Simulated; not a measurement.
# ScAl3: one atom moved over a plane and further scans, part 2 of 2

The task, for ScAl3: map the energy of atom 1 (Sc) over a plane and see what random moves of the atoms cost.

DFT PBE, scalar-relativistic, plane waves, PAW.

### 11 Changing settings: basis.precision f64, pseudopotentials.kind paw, pseudopotentials.source jth, eigensolver.kind davidson, ecutwfc left out

The input, input.yaml:

```yaml
crystal:
  lattice:
    - [4.1053305959, 0.0, 0.0]
    - [0.0, 4.1053305959, 0.0]
    - [0.0, 0.0, 4.1053305959]
  atoms:
    - { symbol: Sc, position: [-0.0730757226, 0.0, 0.0] }
    - { symbol: Al, position: [0.5, 0.0, 0.5] }
    - { symbol: Al, position: [0.0, 0.5, 0.5] }
    - { symbol: Al, position: [0.5, 0.5, 0.0] }
basis:
  precision: f64
kpoints:
  mp_grid: { grid: [12, 12, 12] }
hamiltonian:
  xc: pbe
  pseudopotentials: { kind: paw, source: jth }
scf:
  occupations: { method: gaussian, width: 0.15 }
  eigensolver: { kind: davidson }
output:
  forces: true
  eigenvalues: true
  stress: true
```

On the command line:

```sh
$ dft run input.yaml --threads 2 --pin off --max-ram 5120MiB --backend cpu --events-out ev --progress --plain --runs-dir out
```

Standard output (excerpt; [...] marks lines left out):

```text
Warning: <dir> the checks of this Sc dataset prove no rule for summing its radial tables, as where they were carried onto another mesh than they were made on, and Gregory's rule is taken, under which a leading mesh point left out moves its sums only by what lay on the interval it spanned. [...]
Warning: <dir> the checks of this Al dataset prove no rule for summing its radial tables, as where they were carried onto another mesh than they were made on, and Gregory's rule is taken, under which a leading mesh point left out moves its sums only by what lay on the interval it spanned. [...]
Warning: RAYON_NUM_THREADS=2 ignored (pool sized by the plan → 2); use --threads N
[...]
Pseudopotentials: kind: paw
[...]
Free energy (F): -3749.277981 eV
[...]
E sigma→0 (E₀):  -3749.270116 eV
Entropy (-TS):   -0.015729 eV (-3.932 meV/atom)
Fermi energy:    9.031480 eV
[...]
--- Forces (eV/Å), atoms counted from 1 ---
  atom   1  Sc     2.84117341    -0.00000000     0.00000000
  atom   2  Al    -1.28286274     0.00000000     0.00000000
  atom   3  Al    -0.27528121     0.00000000     0.00000000
  atom   4  Al    -1.28286274     0.00000000     0.00000000
[...]
--- Stress (GPa, compression-positive) ---
        2.417775       0.000000       0.000000
        0.000000       2.087503       0.000000
        0.000000       0.000000       2.087503
  P = ⅓ Tr σ = 2.1976 GPa (21.976 kbar)
--- Band table (eV; the first three rows and the last of 196) ---
  k-point 0: bands = ["-39.9335", "-18.6450", "-18.6450", "-18.6435", "-0.9103", "6.3693", "6.3715", "7.2111", "7.2111", "7.3820", "10.3013", "10.3022", "10.3022", "10.3152"]
[...]
```

Run time: 24 s. Hardware: 2 threads of AMD EPYC 9R45 (Zen 5), shared host; peak memory 0.85 GiB.

| run | ending | energy change | pressure (GPa) | gap (eV) | force (eV/Å) | cycles | time |
| --- | --- | --- | --- | --- | --- | --- | --- |
| step 10 | converged | - | 2.3 | 0.00 | 2.84 | 6 | 2.8 s |
| variant | converged | not comparable | 2.2 | 0.00 | 2.84 | 8 | 24 s |

Total energies don't compare across a change of potentials; pressure, gap, moments and forces, where computed, barely move. Cost: 8 SCF cycles against 6, 24 s against 2.8 s.

### 12 p = -0.300, q = -0.300

The input, input.yaml:

```yaml
crystal:
  lattice:
    - [4.1053305959, 0.0, 0.0]
    - [0.0, 4.1053305959, 0.0]
    - [0.0, 0.0, 4.1053305959]
  atoms:
    - { symbol: Sc, position: [-0.0730757226, -0.0730757226, 0.0] }
    - { symbol: Al, position: [0.5, 0.0, 0.5] }
    - { symbol: Al, position: [0.0, 0.5, 0.5] }
    - { symbol: Al, position: [0.5, 0.5, 0.0] }
basis:
  ecutwfc: 420
kpoints:
  mp_grid: { grid: [12, 12, 12] }
hamiltonian:
  xc: pbe
scf:
  occupations: { method: gaussian, width: 0.15 }
output:
  forces: true
  stress: true
  eigenvalues: true
```

On the command line:

```sh
$ dft run input.yaml --threads 2 --pin off --max-ram 5120MiB --backend cpu --events-out ev --progress --plain --runs-dir out
```

Standard output (excerpt; [...] marks lines left out):

```text
Warning: RAYON_NUM_THREADS=2 ignored (pool sized by the plan → 2); use --threads N
[...]
[... 4 set-up lines as earlier in the session ...]
[...]
Crystal: 4 atoms, lattice volume = 69.190 Å³
[...]
  atom   4  Al    -1.67935828    -1.67935828     0.00000000
[...]
--- Stress (GPa, compression-positive) ---
        4.793822       3.324488       0.000000
        3.324488       4.793822       0.000000
        0.000000       0.000000       3.955668
  P = ⅓ Tr σ = 4.5144 GPa (45.144 kbar)
--- Band table (eV; the first three rows and the last of 301) ---
  k-point 0: bands = ["-39.8352", "-18.5918", "-18.5580", "-18.5396", "-0.8369", "6.3570", "6.3649", "7.2532", "7.3875", "7.4529", "10.1795", "10.2425", "10.4065", "10.4678"]
[...]
```

Run time: 4.2 s. Hardware: 2 threads of AMD EPYC 9R45 (Zen 5), shared host; peak memory 0.67 GiB.

### 13 The scan collected

Energy above the undisturbed cell in eV/cell; points alike by symmetry are filled in, and a dash was not computed:

```csv
p \ q,-0.600,-0.300,0.000,0.300,0.600
-0.600,4.091,2.291,1.710,2.291,4.091
-0.300,2.291,0.883,0.423,0.883,2.291
0.000,1.710,0.423,0.000,0.423,1.710
0.300,2.291,0.883,0.423,0.883,2.291
0.600,4.091,2.291,1.710,2.291,4.091
```

Pressure in GPa:

| p \ q | -0.600 | -0.300 | 0.000 | 0.300 | 0.600 |
| --- | --- | --- | --- | --- | --- |
| -0.600 | 17.1 | 10.8 | 8.5 | 10.8 | 17.1 |
| -0.300 | 10.8 | 4.5 | 2.3 | 4.5 | 10.8 |
| 0.000 | 8.5 | 2.3 | 0.0 | 2.3 | 8.5 |
| 0.300 | 10.8 | 4.5 | 2.3 | 4.5 | 10.8 |
| 0.600 | 17.1 | 10.8 | 8.5 | 10.8 | 17.1 |

### 14 Next: rattled cells

All atoms are moved at random with no net shift, in some cells together with a random strain.

### 15 rms move = 0.204 Å

The input, input.yaml:

```yaml
crystal:
  lattice:
    - [4.2050904977, 0.1309632631, -0.1571234594]
    - [0.1309632631, 4.3999413674, 0.2145876476]
    - [-0.1571234594, 0.2145876476, 4.237445537]
  atoms:
    - { symbol: Sc, position: [0.0272323498, 0.031219117, 0.0321926224] }
    - { symbol: Al, position: [0.4863208428, -0.0318902239, 0.509954818] }
    - { symbol: Al, position: [-0.0027571693, 0.4531103091, 0.466291043] }
    - { symbol: Al, position: [0.4892039767, 0.5475607978, -0.0084384834] }
basis:
  ecutwfc: 420
kpoints:
  mp_grid: { grid: [12, 12, 12] }
hamiltonian:
  xc: pbe
scf:
  occupations: { method: gaussian, width: 0.15 }
output:
  forces: true
  stress: true
  eigenvalues: true
```

On the command line:

```sh
$ dft run input.yaml --threads 2 --pin off --max-ram 5120MiB --backend cpu --events-out ev --progress --plain --runs-dir out
```

Standard output (excerpt; [...] marks lines left out):

```text
Warning: RAYON_NUM_THREADS=2 ignored (pool sized by the plan → 2); use --threads N
[...]
[... 4 set-up lines as earlier in the session ...]
[...]
Crystal: 4 atoms, lattice volume = 78.018 Å³
[...]
  atom   3  Al     0.11546849     0.93029729     0.62962507
  atom   4  Al     0.36615347    -0.86885679     0.44767651
[...]
--- Stress (GPa, compression-positive) ---
       -4.887173      -2.894212       4.158710
       -2.894212      -4.863008      -2.503407
        4.158710      -2.503407      -0.627099
  P = ⅓ Tr σ = -3.4591 GPa (-34.591 kbar)
--- Band table (eV; the first three rows and the last of 868) ---
  k-point 0: bands = ["-41.5997", "-20.3053", "-20.2675", "-20.2419", "-1.4955", "5.0037", "5.1793", "5.9789", "6.3739", "6.6215", "8.3676", "8.8855", "8.9970", "9.3941"]
[...]
```

Run time: 12 s. Hardware: 2 threads of AMD EPYC 9R45 (Zen 5), shared host; peak memory 1.3 GiB.

### 16 Changing settings: occupations.method cold, occupations.width 0.001, n_extra_bands 16

input.yaml, as its differences from that of step 15:

```diff
@@ -17,6 +17,7 @@
 scf:
-  occupations: { method: gaussian, width: 0.15 }
+  occupations: { method: cold, width: 0.001 }
+  n_extra_bands: 16
 output:
   forces: true
+  eigenvalues: true
   stress: true
-  eigenvalues: true
```

On the command line:

```sh
$ dft run input.yaml --threads 2 --pin off --max-ram 5120MiB --backend cpu --events-out ev --progress --plain --runs-dir out
```

Standard output (excerpt; [...] marks lines left out):

```text
Warning: RAYON_NUM_THREADS=2 ignored (pool sized by the plan → 2); use --threads N
scf.n_extra_bands = 16 over 10 filled bands (N_el = 20.0): the run solves 26 bands
[...]
[... 4 set-up lines as earlier in the session ...]
[...]
Crystal: 4 atoms, lattice volume = 78.018 Å³
[...]
  atom   1  Sc    -1.26867409    -0.54995616    -1.22721135
  atom   2  Al     0.78351173     0.49274288     0.14654792
  atom   3  Al     0.11923768     0.92988474     0.63072919
  atom   4  Al     0.36593263    -0.87269431     0.44993675
[...]
--- Stress (GPa, compression-positive) ---
       -4.884934      -2.902140       4.125228
       -2.902140      -4.841045      -2.527315
        4.125229      -2.527315      -0.733850
  P = ⅓ Tr σ = -3.4866 GPa (-34.866 kbar)
--- Band table (eV; the first three rows and the last of 868) ---
[... band rows left out ...]
[...]
```

Wall time 19 s (2 threads of AMD EPYC 9R45 (Zen 5), shared host); peak memory 1.8 GiB.

| run | ending | energy change | pressure (GPa) | gap (eV) | force (eV/Å) | cycles | time |
| --- | --- | --- | --- | --- | --- | --- | --- |
| step 15 | converged | 0 | -3.5 | 0.00 | 1.85 | 6 | 12 s |
| variant | converged | 0.0 meV/atom (σ→0) | -3.5 | 0.00 | 1.85 | 6 | 19 s |

Changing the smearing and band count leaves the energy as it was (0.0 meV/atom). Cost: 19 s against 12 s.

### 17 At rms move = 0.367 Å

The input, input.yaml:

```yaml
crystal:
  lattice:
    - [4.1053305959, 0.0, 0.0]
    - [0.0, 4.1053305959, 0.0]
    - [0.0, 0.0, 4.1053305959]
  atoms:
    - { symbol: Sc, position: [-0.0499606332, 0.0938437918, -0.0111653634] }
    - { symbol: Al, position: [0.4565428126, -0.0213037256, 0.4694166855] }
    - { symbol: Al, position: [0.0402441467, 0.4000517751, 0.5450988422] }
    - { symbol: Al, position: [0.5531736739, 0.5274081586, -0.0033501643] }
basis:
  ecutwfc: 420
kpoints:
  mp_grid: { grid: [12, 12, 12] }
hamiltonian:
  xc: pbe
scf:
  occupations: { method: gaussian, width: 0.15 }
output:
  forces: true
  stress: true
  eigenvalues: true
```

On the command line:

```sh
$ dft run input.yaml --threads 2 --pin off --max-ram 5120MiB --backend cpu --events-out ev --progress --plain --runs-dir out
```

Standard output (excerpt; [...] marks lines left out):

```text
[...]
SCF converged after 6 iterations
Free energy (F): -3747.393113 eV
[...]
E sigma→0 (E₀):  -3747.383754 eV
Entropy (-TS):   -0.018720 eV (-4.680 meV/atom)
Fermi energy:    8.913255 eV
[...]
--- Forces (eV/Å), atoms counted from 1 ---
  atom   1  Sc     1.92397683    -5.96164596     2.53001030
  atom   2  Al     1.00651057    -0.31282034     0.36232080
  atom   3  Al    -0.56286073     4.78076421    -2.94412535
  atom   4  Al    -2.36760084     1.49364594     0.05179926
[...]
--- Stress (GPa, compression-positive) ---
        6.184817      -7.253659      -2.764118
       -7.253659      16.925483      -6.587929
       -2.764120      -6.587924      16.236987
  P = ⅓ Tr σ = 13.1158 GPa (131.158 kbar)
--- Band table (eV; the first three rows and the last of 868) ---
  k-point 0: bands = ["-39.8341", "-18.7166", "-18.5882", "-18.5245", "-0.8264", "5.6557", "6.4074", "7.2514", "7.5768", "7.8178", "9.7044", "10.1040", "10.2802", "10.3277"]
[...]
```

Wall time 12 s (2 threads of AMD EPYC 9R45 (Zen 5), shared host); peak memory 1.2 GiB.

### 18 At rms move = 0.042 Å

The input, input.yaml:

```yaml
crystal:
  lattice:
    - [4.1147720145, -0.0552679021, -0.0048311319]
    - [-0.0552679021, 4.1169054283, 0.0183339751]
    - [-0.0048311319, 0.0183339751, 4.0859516259]
  atoms:
    - { symbol: Sc, position: [-0.0003026693, -0.0055626897, 0.00431919] }
    - { symbol: Al, position: [0.5019228221, -0.0034738077, 0.5003831955] }
    - { symbol: Al, position: [-0.0056722539, 0.5079042476, 0.5084152963] }
    - { symbol: Al, position: [0.5040521011, 0.5011322498, -0.0131176819] }
basis:
  ecutwfc: 420
kpoints:
  mp_grid: { grid: [12, 12, 12] }
hamiltonian:
  xc: pbe
scf:
  occupations: { method: gaussian, width: 0.15 }
output:
  forces: true
  stress: true
  eigenvalues: true
```

On the command line:

```sh
$ dft run input.yaml --threads 2 --pin off --max-ram 5120MiB --backend cpu --events-out ev --progress --plain --runs-dir out
```

Standard output (excerpt; [...] marks lines left out):

```text
Warning: RAYON_NUM_THREADS=2 ignored (pool sized by the plan → 2); use --threads N
[...]
[... 4 set-up lines as earlier in the session ...]
[...]
Crystal: 4 atoms, lattice volume = 69.203 Å³
[...]
  atom   4  Al    -0.16010964    -0.15937559     0.33189856
[...]
--- Stress (GPa, compression-positive) ---
        0.049623       1.797138       0.046044
        1.797139      -0.062867      -0.661378
        0.046044      -0.661378       0.889018
  P = ⅓ Tr σ = 0.2919 GPa (2.919 kbar)
--- Band table (eV; the first three rows and the last of 868) ---
  k-point 0: bands = ["-39.9162", "-18.6199", "-18.6121", "-18.6095", "-0.8523", "6.4614", "6.5308", "7.1965", "7.3239", "7.3784", "10.2959", "10.3951", "10.4098", "10.4465"]
[...]
```

Run time: 12 s. Hardware: 2 threads of AMD EPYC 9R45 (Zen 5), shared host; peak memory 1.2 GiB.

### 19 Point rms move = 0.062 Å

The input, input.yaml:

```yaml
crystal:
  lattice:
    - [3.8682708634, 0.0768501537, -0.1404292059]
    - [0.0768501537, 4.188099951, -0.1155984218]
    - [-0.1404292059, -0.1155984218, 4.2802088206]
  atoms:
    - { symbol: Sc, position: [0.0035318893, -0.0113618113, 0.0048998942] }
    - { symbol: Al, position: [0.5039284349, 0.0199137985, 0.5014557068] }
    - { symbol: Al, position: [-0.001104553, 0.4961187714, 0.485915871] }
    - { symbol: Al, position: [0.4936442288, 0.4953292414, 0.007728528] }
basis:
  ecutwfc: 420
kpoints:
  mp_grid: { grid: [12, 12, 12] }
hamiltonian:
  xc: pbe
scf:
  occupations: { method: gaussian, width: 0.15 }
output:
  forces: true
  stress: true
  eigenvalues: true
```

On the command line:

```sh
$ dft run input.yaml --threads 2 --pin off --max-ram 5120MiB --backend cpu --events-out ev --progress --plain --runs-dir out
```

Standard output (excerpt; [...] marks lines left out):

```text
Warning: RAYON_NUM_THREADS=2 ignored (pool sized by the plan → 2); use --threads N
[...]
[... 4 set-up lines as earlier in the session ...]
[...]
Crystal: 4 atoms, lattice volume = 69.185 Å³
[...]
  atom   4  Al     0.16298125    -0.09633073    -0.15571354
[...]
--- Stress (GPa, compression-positive) ---
        8.584782      -3.208731       4.896697
       -3.208731      -0.466930       2.066540
        4.896697       2.066540      -2.523367
  P = ⅓ Tr σ = 1.8648 GPa (18.648 kbar)
--- Band table (eV; the first three rows and the last of 868) ---
  k-point 0: bands = ["-39.9400", "-18.6697", "-18.6464", "-18.5979", "-0.8575", "6.0157", "6.7188", "6.9023", "7.1098", "8.2362", "10.0605", "10.3066", "10.4998", "10.6201"]
[...]
```

Run time: 12 s. Hardware: 2 threads of AMD EPYC 9R45 (Zen 5), shared host; peak memory 1.2 GiB.

### 20 Changing settings: scf.algorithm direct_min

input.yaml, as its differences from that of step 19:

```diff
@@ -18,5 +18,6 @@
   occupations: { method: gaussian, width: 0.15 }
+  algorithm: direct_min
 output:
   forces: true
+  eigenvalues: true
   stress: true
-  eigenvalues: true
```

On the command line:

```sh
$ dft run input.yaml --threads 2 --pin off --max-ram 5120MiB --backend cpu --events-out ev --progress --plain --runs-dir out
```

Standard output (excerpt; [...] marks lines left out):

```text
Warning: RAYON_NUM_THREADS=2 ignored (pool sized by the plan → 2); use --threads N
[...]
[... 4 set-up lines as earlier in the session ...]
[...]
Crystal: 4 atoms, lattice volume = 69.185 Å³
[...]
  atom   4  Al     0.16298468    -0.09633417    -0.15571246
[...]
--- Stress (GPa, compression-positive) ---
        8.584865      -3.208727       4.896683
       -3.208727      -0.466896       2.066521
        4.896683       2.066521      -2.523297
  P = ⅓ Tr σ = 1.8649 GPa (18.649 kbar)
--- Band table (eV; the first three rows and the last of 868) ---
  k-point 0: bands = ["-39.9400", "-18.6697", "-18.6464", "-18.5979", "-0.8575", "6.0158", "6.7188", "6.9023", "7.1098", "8.2362", "10.0605", "10.3066", "10.4999", "10.6201"]
[...]
```

Run time: 29 s. Hardware: 2 threads of AMD EPYC 9R45 (Zen 5), shared host; peak memory 1.8 GiB.

| run | ending | energy change | pressure (GPa) | gap (eV) | force (eV/Å) | cycles | time |
| --- | --- | --- | --- | --- | --- | --- | --- |
| step 19 | converged | 0 | 1.9 | 0.00 | 0.50 | 6 | 12 s |
| variant | converged | 0.0 meV/atom | 1.9 | 0.00 | 0.50 | 5 | 29 s |

Same state: the changed solver leaves the energy within 0.5 meV/atom. Cost: 5 SCF cycles against 6, 29 s against 12 s.

### 21 At rms move = 0.245 Å

The input, input.yaml:

```yaml
crystal:
  lattice:
    - [4.0684501333, 0.0022607913, 0.0224360821]
    - [0.0022607913, 4.1698266181, -0.0235373473]
    - [0.0224360821, -0.0235373473, 4.0820686194]
  atoms:
    - { symbol: Sc, position: [-0.0421633713, 0.02996278, -0.0065069579] }
    - { symbol: Al, position: [0.4805736054, -0.0048326897, 0.4963553718] }
    - { symbol: Al, position: [-0.0009985726, 0.5454732639, 0.5124708212] }
    - { symbol: Al, position: [0.5625883386, 0.4293966458, -0.002319235] }
basis:
  ecutwfc: 420
kpoints:
  mp_grid: { grid: [12, 12, 12] }
hamiltonian:
  xc: pbe
scf:
  occupations: { method: gaussian, width: 0.15 }
output:
  forces: true
  stress: true
  eigenvalues: true
```

On the command line:

```sh
$ dft run input.yaml --threads 2 --pin off --max-ram 5120MiB --backend cpu --events-out ev --progress --plain --runs-dir out
```

Standard output (excerpt; [...] marks lines left out):

```text
[...]
SCF converged after 6 iterations
Free energy (F): -3748.918529 eV
[...]
E sigma→0 (E₀):  -3748.910513 eV
Entropy (-TS):   -0.016031 eV (-4.008 meV/atom)
Fermi energy:    9.052176 eV
[...]
--- Forces (eV/Å), atoms counted from 1 ---
  atom   1  Sc     3.33432336    -2.66661729     0.33692311
  atom   2  Al    -0.22843441     0.07016262    -0.04057159
  atom   3  Al     0.15014768    -0.71118693    -0.48401903
  atom   4  Al    -3.25602524     3.30763037     0.18767497
[...]
--- Stress (GPa, compression-positive) ---
        9.528797      -7.091632      -1.226794
       -7.091631       6.523678       0.838977
       -1.226793       0.838976       1.719234
  P = ⅓ Tr σ = 5.9239 GPa (59.239 kbar)
--- Band table (eV; the first three rows and the last of 868) ---
  k-point 0: bands = ["-39.8895", "-18.7253", "-18.5759", "-18.5707", "-0.8353", "5.9393", "6.3493", "7.3271", "7.3953", "7.7085", "9.9126", "10.1231", "10.4490", "10.4951"]
[...]
```

Wall time 12 s (2 threads of AMD EPYC 9R45 (Zen 5), shared host); peak memory 1.2 GiB.

### 22 All points together

All points in order; energies are free energies above the reference cell:

| rms move (Å) | ΔE (meV/atom) | largest force (eV/Å) | shortest distance (Å) | pressure (GPa) |
| --- | --- | --- | --- | --- |
| 0.000 | 0.0 | 0.00 | 2.90 | 0.0 |
| 0.042 | 10.0 | 0.41 | 2.81 | 0.3 |
| 0.062 | 82.7 | 0.50 | 2.73 | 1.9 |
| 0.204 | 232.6 | 1.85 | 2.62 | -3.5 |
| 0.245 | 305.9 | 4.65 | 2.31 | 5.9 |
| 0.367 | 687.2 | 6.76 | 2.24 | 13.1 |

### 23 Outcome

What follows sums up all 2 parts.

```
                                                                                                                                                    quantity                                                                                                value
                                                                                                                 highest point (one atom moved over a plane)                                                           4.091 eV/cell at (p, q) = (-0.600, -0.600)
                                                                                             lowest point away from the origin (one atom moved over a plane)                                                                     0.423 eV/cell at (-0.300, 0.000)
                                                                                                                              costliest cell (rattled cells)                                                             687.2 meV/atom at an rms move of 0.367 Å
                                                                                               step 5, run with xc r2scan, ecutwfc left out (against step 4)  converged; the pressure goes from 17.1 to 16.0 GPa; the largest force goes from 11.48 to 11.88 eV/Å
                                                       step 7, run with symmetry.detect false, mp_grid.shift [0.5, 0.5, 0.5], chi_scale 0.1 (against step 6)                                                                                        +0.5 meV/atom
                                                                                     step 9, run with ecutwfc 800 eV, dr2_threshold 1.0e-11 (against step 8)                                                                                        -0.6 meV/atom
step 11, run with basis.precision f64, pseudopotentials.kind paw, pseudopotentials.source jth, eigensolver.kind davidson, ecutwfc left out (against step 10)                                                                                            converged
                                                      step 16, run with occupations.method cold, occupations.width 0.001, n_extra_bands 16 (against step 15)                                                                                         0.0 meV/atom
                                                                                                step 20, run with scf.algorithm direct_min (against step 19)                                                                                         0.0 meV/atom
```

**Reading.** One atom moved over a plane: the undisturbed cell is the lowest computed point. Read as harmonic, the points at ±0.300 Å give force constants of 9.41 eV/Å² along p and 9.41 eV/Å² along q, so the site is nearly isotropic in this plane. Rattled cells: the cost runs from 10.0 to 687.2 meV/atom. Energy over the square of the rms move lies between 5.1 and 21.4 eV/Å² per atom; a harmonic solid under isotropic random moves would keep it roughly constant, while strain and close contacts change it.
